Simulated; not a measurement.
# F₂Ga₂H₄S₂: a few steps of dynamics

What does F₂Ga₂H₄S₂ do in its first 50 fs with a Langevin thermostat, with the temperature set to 300 K?

Computed with an electronic-structure code, Gaussian basis. Level: PBE/def2-SVP.

### 1 The relaxed structure

The geometry comes from an earlier relaxation with PBE0-D4 in a triple-zeta def2 set; it is a stationary point, not always the lowest conformer.

SMILES `[F][Ga@H-]1[SH+][Ga@@H-]([F])[SH+]1`, 10 atoms, charge 0, spin multiplicity 1.

Atoms are counted from 1 here; the program's logs count them from 0.

Bond lengths: F1–Ga2 1.766 Å, Ga2–S3 2.385 Å, Ga2–S6 2.385 Å, Ga2–H7 1.549 Å, S3–Ga4 2.385 Å, S3–H8 1.347 Å, Ga4–F5 1.766 Å, Ga4–S6 2.385 Å, Ga4–H9 1.549 Å, S6–H10 1.347 Å. Angles: F1–Ga2–S3 102.5°, F1–Ga2–S6 102.5°, F1–Ga2–H7 123.9°, S3–Ga2–S6 95.4°, S3–Ga2–H7 114.1°, S6–Ga2–H7 114.1°, Ga2–S3–Ga4 84.4°, Ga2–S3–H8 91.6°, Ga4–S3–H8 91.6°, S3–Ga4–F5 102.5°, S3–Ga4–S6 95.4°, S3–Ga4–H9 114.1°, F5–Ga4–S6 102.5°, F5–Ga4–H9 123.9°, S6–Ga4–H9 114.1°, Ga2–S6–Ga4 84.4°, Ga2–S6–H10 91.6°, Ga4–S6–H10 91.6°.

### 2 Dynamics

File in.yaml:

```yaml
crystal:
  periodic: [false, false, false]
  atoms:
    - {symbol: F, position_ang: [-2.024234, 0.274566, -1.599650]}
    - {symbol: Ga, position_ang: [-0.413667, 0.928067, -1.288495]}
    - {symbol: S, position_ang: [0.922010, -1.041986, -1.129642]}
    - {symbol: Ga, position_ang: [1.037703, -0.492868, 1.188718]}
    - {symbol: F, position_ang: [0.043418, -1.749691, 1.930078]}
    - {symbol: S, position_ang: [-0.470948, 1.350272, 1.058341]}
    - {symbol: H, position_ang: [0.232588, 2.064421, -2.119613]}
    - {symbol: H, position_ang: [-0.166503, -1.810103, -0.932537]}
    - {symbol: H, position_ang: [2.457547, -0.113793, 1.678676]}
    - {symbol: H, position_ang: [-1.534814, 0.539916, 1.217026]}
basis:
  gaussian: {orbitals: def2-SVP}
hamiltonian: {xc: {name: PBE}}
md: {timestep: 1 fs, n_steps: 50, ensemble: nvt_langevin, temperature: 300, initial_velocities: maxwell_boltzmann, friction: 0.01, seed: 925}
```

Started as:

```console
$ dft run in.yaml --threads 4 --pin off --events-out ev --progress --plain --max-ram 11315MiB
```

What it wrote:

```text
Functional definition: PBE
  name "PBE"
  cite "Perdew, Burke & Ernzerhof, Phys. Rev. Lett. 77, 3865 (1996) doi:10.1103/PhysRevLett.77.3865"
  parent pbe
  parameter kappa = 0.804
  parameter beta = 0.06672455060314922
  exchange = pbe_x(kappa = kappa, mu = beta*pi^2/3)
  correlation = pbe_c(beta = beta)
1648 factors; their error is unknown
mean field evaluation 1: about -131869.6244 eV, gradient 6.6e1 eV
mean field evaluation 2: about -131814.2593 eV, gradient 2.0e2 eV
mean field evaluation 4: about -131875.8979 eV, gradient 1.2e1 eV
mean field evaluation 8: about -131876.0960 eV, gradient 2.0e-1 eV
mean field evaluation 16: about -131876.0008 eV, gradient 2.4e-4 eV
mean field -131876.00082363 eV, -4846.3536415046 hartree, gradient 2.6e-5 eV, S^2 0.000000; 0 other end points of the search recorded, 0 dependent functions left out
the calculation of the forces begins
reference -131876.00087239 eV, -4846.3536432963 hartree; 58, 58 occupied and 90, 90 virtual orbitals, 1648 factors
md step     0: t =     0.00 fs  T =   270.0 K  F+E_penalty+E_count = -131876.00082363 eV  E_kin = 0.349002 eV  (28 SCF iters)
these checks for a lower state are left out or cut short: starts, cluster_reference, orbital_swaps, neighbouring_geometries, increment
1648 factors; their error is unknown
mean field -131876.00411690 eV, -4846.3537625299 hartree, gradient 4.2e-5 eV, S^2 0.000000; 0 other end points of the search recorded, 0 dependent functions left out
the calculation of the forces begins
reference -131876.00416564 eV, -4846.3537643212 hartree; 58, 58 occupied and 90, 90 virtual orbitals, 1648 factors
md step     1: t =     1.00 fs  T =   292.0 K  F+E_penalty+E_count = -131876.00411690 eV  E_kin = 0.377447 eV  (27 SCF iters)
these checks for a lower state are left out or cut short: starts, cluster_reference, orbital_swaps, neighbouring_geometries, increment
1648 factors; their error is unknown
mean field -131876.00121036 eV, -4846.3536557166 hartree, gradient 4.2e-5 eV, S^2 0.000000; 0 other end points of the search recorded, 0 dependent functions left out
the calculation of the forces begins
reference -131876.00125908 eV, -4846.3536575071 hartree; 58, 58 occupied and 90, 90 virtual orbitals, 1648 factors
md step     2: t =     2.00 fs  T =   281.8 K  F+E_penalty+E_count = -131876.00121036 eV  E_kin = 0.364285 eV  (27 SCF iters)
[... from here on, the SCF cycles and remarks between the steps are left out ...]
md step     3: t =     3.00 fs  T =   280.4 K  F+E_penalty+E_count = -131875.99175444 eV  E_kin = 0.362455 eV  (28 SCF iters)
md step     4: t =     4.00 fs  T =   289.1 K  F+E_penalty+E_count = -131875.96967351 eV  E_kin = 0.373712 eV  (28 SCF iters)
md step     5: t =     5.00 fs  T =   284.0 K  F+E_penalty+E_count = -131875.93952011 eV  E_kin = 0.367095 eV  (28 SCF iters)
md step     6: t =     6.00 fs  T =   262.6 K  F+E_penalty+E_count = -131875.90853841 eV  E_kin = 0.339469 eV  (28 SCF iters)
md step     7: t =     7.00 fs  T =   263.4 K  F+E_penalty+E_count = -131875.88707052 eV  E_kin = 0.340427 eV  (27 SCF iters)
md step     8: t =     8.00 fs  T =   266.1 K  F+E_penalty+E_count = -131875.87949079 eV  E_kin = 0.343902 eV  (27 SCF iters)
md step     9: t =     9.00 fs  T =   272.1 K  F+E_penalty+E_count = -131875.87637666 eV  E_kin = 0.351686 eV  (28 SCF iters)
md step    10: t =    10.00 fs  T =   264.8 K  F+E_penalty+E_count = -131875.86646771 eV  E_kin = 0.342307 eV  (27 SCF iters)
md step    11: t =    11.00 fs  T =   226.4 K  F+E_penalty+E_count = -131875.83905241 eV  E_kin = 0.292649 eV  (27 SCF iters)
md step    12: t =    12.00 fs  T =   209.6 K  F+E_penalty+E_count = -131875.79539193 eV  E_kin = 0.270910 eV  (27 SCF iters)
md step    13: t =    13.00 fs  T =   180.9 K  F+E_penalty+E_count = -131875.75472904 eV  E_kin = 0.233784 eV  (27 SCF iters)
md step    14: t =    14.00 fs  T =   171.7 K  F+E_penalty+E_count = -131875.74068140 eV  E_kin = 0.221984 eV  (27 SCF iters)
md step    15: t =    15.00 fs  T =   201.6 K  F+E_penalty+E_count = -131875.75809949 eV  E_kin = 0.260593 eV  (28 SCF iters)
md step    16: t =    16.00 fs  T =   227.1 K  F+E_penalty+E_count = -131875.78158806 eV  E_kin = 0.293485 eV  (29 SCF iters)
md step    17: t =    17.00 fs  T =   231.5 K  F+E_penalty+E_count = -131875.78870641 eV  E_kin = 0.299239 eV  (28 SCF iters)
md step    18: t =    18.00 fs  T =   225.4 K  F+E_penalty+E_count = -131875.77771237 eV  E_kin = 0.291404 eV  (29 SCF iters)
md step    19: t =    19.00 fs  T =   222.4 K  F+E_penalty+E_count = -131875.76156414 eV  E_kin = 0.287412 eV  (29 SCF iters)
md step    20: t =    20.00 fs  T =   218.6 K  F+E_penalty+E_count = -131875.75805052 eV  E_kin = 0.282599 eV  (30 SCF iters)
md step    21: t =    21.00 fs  T =   224.4 K  F+E_penalty+E_count = -131875.77841747 eV  E_kin = 0.290098 eV  (29 SCF iters)
md step    22: t =    22.00 fs  T =   243.3 K  F+E_penalty+E_count = -131875.81405474 eV  E_kin = 0.314478 eV  (28 SCF iters)
md step    23: t =    23.00 fs  T =   242.4 K  F+E_penalty+E_count = -131875.84062264 eV  E_kin = 0.313304 eV  (28 SCF iters)
md step    24: t =    24.00 fs  T =   232.2 K  F+E_penalty+E_count = -131875.84401987 eV  E_kin = 0.300107 eV  (28 SCF iters)
md step    25: t =    25.00 fs  T =   237.8 K  F+E_penalty+E_count = -131875.83090366 eV  E_kin = 0.307347 eV  (28 SCF iters)
md step    26: t =    26.00 fs  T =   224.2 K  F+E_penalty+E_count = -131875.82716037 eV  E_kin = 0.289843 eV  (29 SCF iters)
md step    27: t =    27.00 fs  T =   233.8 K  F+E_penalty+E_count = -131875.84841987 eV  E_kin = 0.302192 eV  (29 SCF iters)
md step    28: t =    28.00 fs  T =   254.3 K  F+E_penalty+E_count = -131875.88067052 eV  E_kin = 0.328645 eV  (28 SCF iters)
md step    29: t =    29.00 fs  T =   248.5 K  F+E_penalty+E_count = -131875.89305208 eV  E_kin = 0.321194 eV  (28 SCF iters)
md step    30: t =    30.00 fs  T =   248.8 K  F+E_penalty+E_count = -131875.87012036 eV  E_kin = 0.321593 eV  (28 SCF iters)
md step    31: t =    31.00 fs  T =   209.7 K  F+E_penalty+E_count = -131875.82676982 eV  E_kin = 0.271025 eV  (28 SCF iters)
md step    32: t =    32.00 fs  T =   187.6 K  F+E_penalty+E_count = -131875.79792136 eV  E_kin = 0.242460 eV  (29 SCF iters)
md step    33: t =    33.00 fs  T =   184.0 K  F+E_penalty+E_count = -131875.79853992 eV  E_kin = 0.237885 eV  (28 SCF iters)
md step    34: t =    34.00 fs  T =   195.0 K  F+E_penalty+E_count = -131875.81809345 eV  E_kin = 0.252094 eV  (29 SCF iters)
md step    35: t =    35.00 fs  T =   208.5 K  F+E_penalty+E_count = -131875.83607176 eV  E_kin = 0.269486 eV  (29 SCF iters)
md step    36: t =    36.00 fs  T =   200.9 K  F+E_penalty+E_count = -131875.83049239 eV  E_kin = 0.259740 eV  (29 SCF iters)
md step    37: t =    37.00 fs  T =   161.2 K  F+E_penalty+E_count = -131875.79547743 eV  E_kin = 0.208312 eV  (29 SCF iters)
md step    38: t =    38.00 fs  T =   136.1 K  F+E_penalty+E_count = -131875.75629805 eV  E_kin = 0.175897 eV  (27 SCF iters)
md step    39: t =    39.00 fs  T =   134.0 K  F+E_penalty+E_count = -131875.74632322 eV  E_kin = 0.173206 eV  (29 SCF iters)
md step    40: t =    40.00 fs  T =   141.1 K  F+E_penalty+E_count = -131875.76646709 eV  E_kin = 0.182422 eV  (28 SCF iters)
md step    41: t =    41.00 fs  T =   175.8 K  F+E_penalty+E_count = -131875.79050494 eV  E_kin = 0.227304 eV  (28 SCF iters)
md step    42: t =    42.00 fs  T =   204.2 K  F+E_penalty+E_count = -131875.79662536 eV  E_kin = 0.263941 eV  (30 SCF iters)
md step    43: t =    43.00 fs  T =   194.1 K  F+E_penalty+E_count = -131875.78065211 eV  E_kin = 0.250946 eV  (28 SCF iters)
md step    44: t =    44.00 fs  T =   195.5 K  F+E_penalty+E_count = -131875.75766023 eV  E_kin = 0.252695 eV  (27 SCF iters)
md step    45: t =    45.00 fs  T =   166.9 K  F+E_penalty+E_count = -131875.74830051 eV  E_kin = 0.215776 eV  (28 SCF iters)
md step    46: t =    46.00 fs  T =   162.2 K  F+E_penalty+E_count = -131875.75915506 eV  E_kin = 0.209673 eV  (27 SCF iters)
md step    47: t =    47.00 fs  T =   204.5 K  F+E_penalty+E_count = -131875.78786963 eV  E_kin = 0.264293 eV  (27 SCF iters)
md step    48: t =    48.00 fs  T =   242.1 K  F+E_penalty+E_count = -131875.81471836 eV  E_kin = 0.312957 eV  (26 SCF iters)
md step    49: t =    49.00 fs  T =   224.5 K  F+E_penalty+E_count = -131875.81130430 eV  E_kin = 0.290126 eV  (27 SCF iters)
these checks for a lower state are left out or cut short: starts, cluster_reference, orbital_swaps, neighbouring_geometries, increment
1648 factors; their error is unknown
mean field -131875.78233462 eV, -4846.3456121814 hartree, gradient 3.7e-5 eV, S^2 0.000000; 0 other end points of the search recorded, 0 dependent functions left out
the calculation of the forces begins
reference -131875.78238324 eV, -4846.3456139683 hartree; 58, 58 occupied and 90, 90 virtual orbitals, 1648 factors
1648 factors; their error is unknown
mean field evaluation 320: about -131875.8778 eV, gradient 1.3e-1 eV
mean field -131875.78233462 eV, -4846.3456121814 hartree, gradient 3.7e-5 eV, S^2 0.000000; 1 other end points of the search recorded, 0 dependent functions left out
the calculation of the forces begins
reference -131875.78238324 eV, -4846.3456139683 hartree; 58, 58 occupied and 90, 90 virtual orbitals, 1648 factors
md step    50: t =    50.00 fs  T =   196.5 K  F+E_penalty+E_count = -131875.78233462 eV  E_kin = 0.253951 eV  (29 SCF iters)
Total energy: -131875.78238324 eV, -4846.3456139683 hartree
Atom 0 at    -2.059640     0.234602    -1.508540 Å, force    -0.754322    -0.410491     0.040171 eV/Å
Atom 1 at    -0.454191     0.894122    -1.284657 Å, force     0.646087    -0.175654    -0.041582 eV/Å
Atom 2 at     1.105806    -0.990522    -1.343047 Å, force     0.537287     1.070330     0.815772 eV/Å
Atom 3 at     1.053791    -0.430152     1.240406 Å, force     0.717552     0.106737    -0.725523 eV/Å
Atom 4 at    -0.011504    -1.690114     1.850539 Å, force    -0.184495    -0.345130     0.183971 eV/Å
Atom 5 at    -0.414725     1.420638     1.105070 Å, force     0.650700     0.737120    -0.383660 eV/Å
Atom 6 at     0.020696     1.956721    -2.286019 Å, force     0.205068     0.478805    -0.103324 eV/Å
Atom 7 at     0.160199    -1.924638    -1.304664 Å, force    -0.723809    -0.611563     0.170151 eV/Å
Atom 8 at     2.478963     0.011194     1.765251 Å, force    -0.200595    -0.247640    -0.105923 eV/Å
Atom 9 at    -1.414743     0.579939     1.336788 Å, force    -0.893473    -0.602513     0.149947 eV/Å
Dipole moment:     0.301434     0.187882     0.136152 e Å
```

Run time: 88 s. Hardware: 4 threads of Arm Neoverse V2, shared host.

### 3 Frames and traces

One row in 4; energies are counted from the first frame:

```
time (fs)  T (K)  potential (meV)  S3–Ga4 (Å)
      0.0    270              0.0       2.385
      4.0    289             31.1       2.407
      8.0    266            121.3       2.436
     12.0    210            205.4       2.469
     16.0    227            219.2       2.503
     20.0    219            242.8       2.538
     24.0    232            156.8       2.569
     28.0    254            120.2       2.593
     32.0    188            202.9       2.614
     36.0    201            170.3       2.633
     40.0    141            234.4       2.641
     44.0    195            243.2       2.645
     48.0    242            186.1       2.646
```

Positions (Å) and forces (eV/Å) at 50.0 fs:

```xyz
10

F    -2.060    0.235   -1.509   -0.754   -0.410    0.040
Ga   -0.454    0.894   -1.285    0.646   -0.176   -0.042
S     1.106   -0.991   -1.343    0.537    1.070    0.816
Ga    1.054   -0.430    1.240    0.718    0.107   -0.726
F    -0.012   -1.690    1.851   -0.184   -0.345    0.184
S    -0.415    1.421    1.105    0.651    0.737   -0.384
H     0.021    1.957   -2.286    0.205    0.479   -0.103
H     0.160   -1.925   -1.305   -0.724   -0.612    0.170
H     2.479    0.011    1.765   -0.201   -0.248   -0.106
H    -1.415    0.580    1.337   -0.893   -0.603    0.150
```

### 4 Outcome

| quantity | value |
| --- | --- |
| length | 50 steps of 1.0 fs |
| temperature, first and last frame | 270, 196 K |
| temperature, second half | mean 199 K, from 134 to 254 K |
| swing of the potential | 263 meV |
| range of S3–Ga4 | 2.385 to 2.646 Å |

**Reading.** From 270 K at the start the temperature swings between 134 and 292 K: with 10 atoms it has no steady value yet; energy flows between kinetic and potential parts, and any thermostat adds or takes heat. S3–Ga4 swings most, by 0.26 Å; no bond breaks. A run of 50 fs gives no averages.
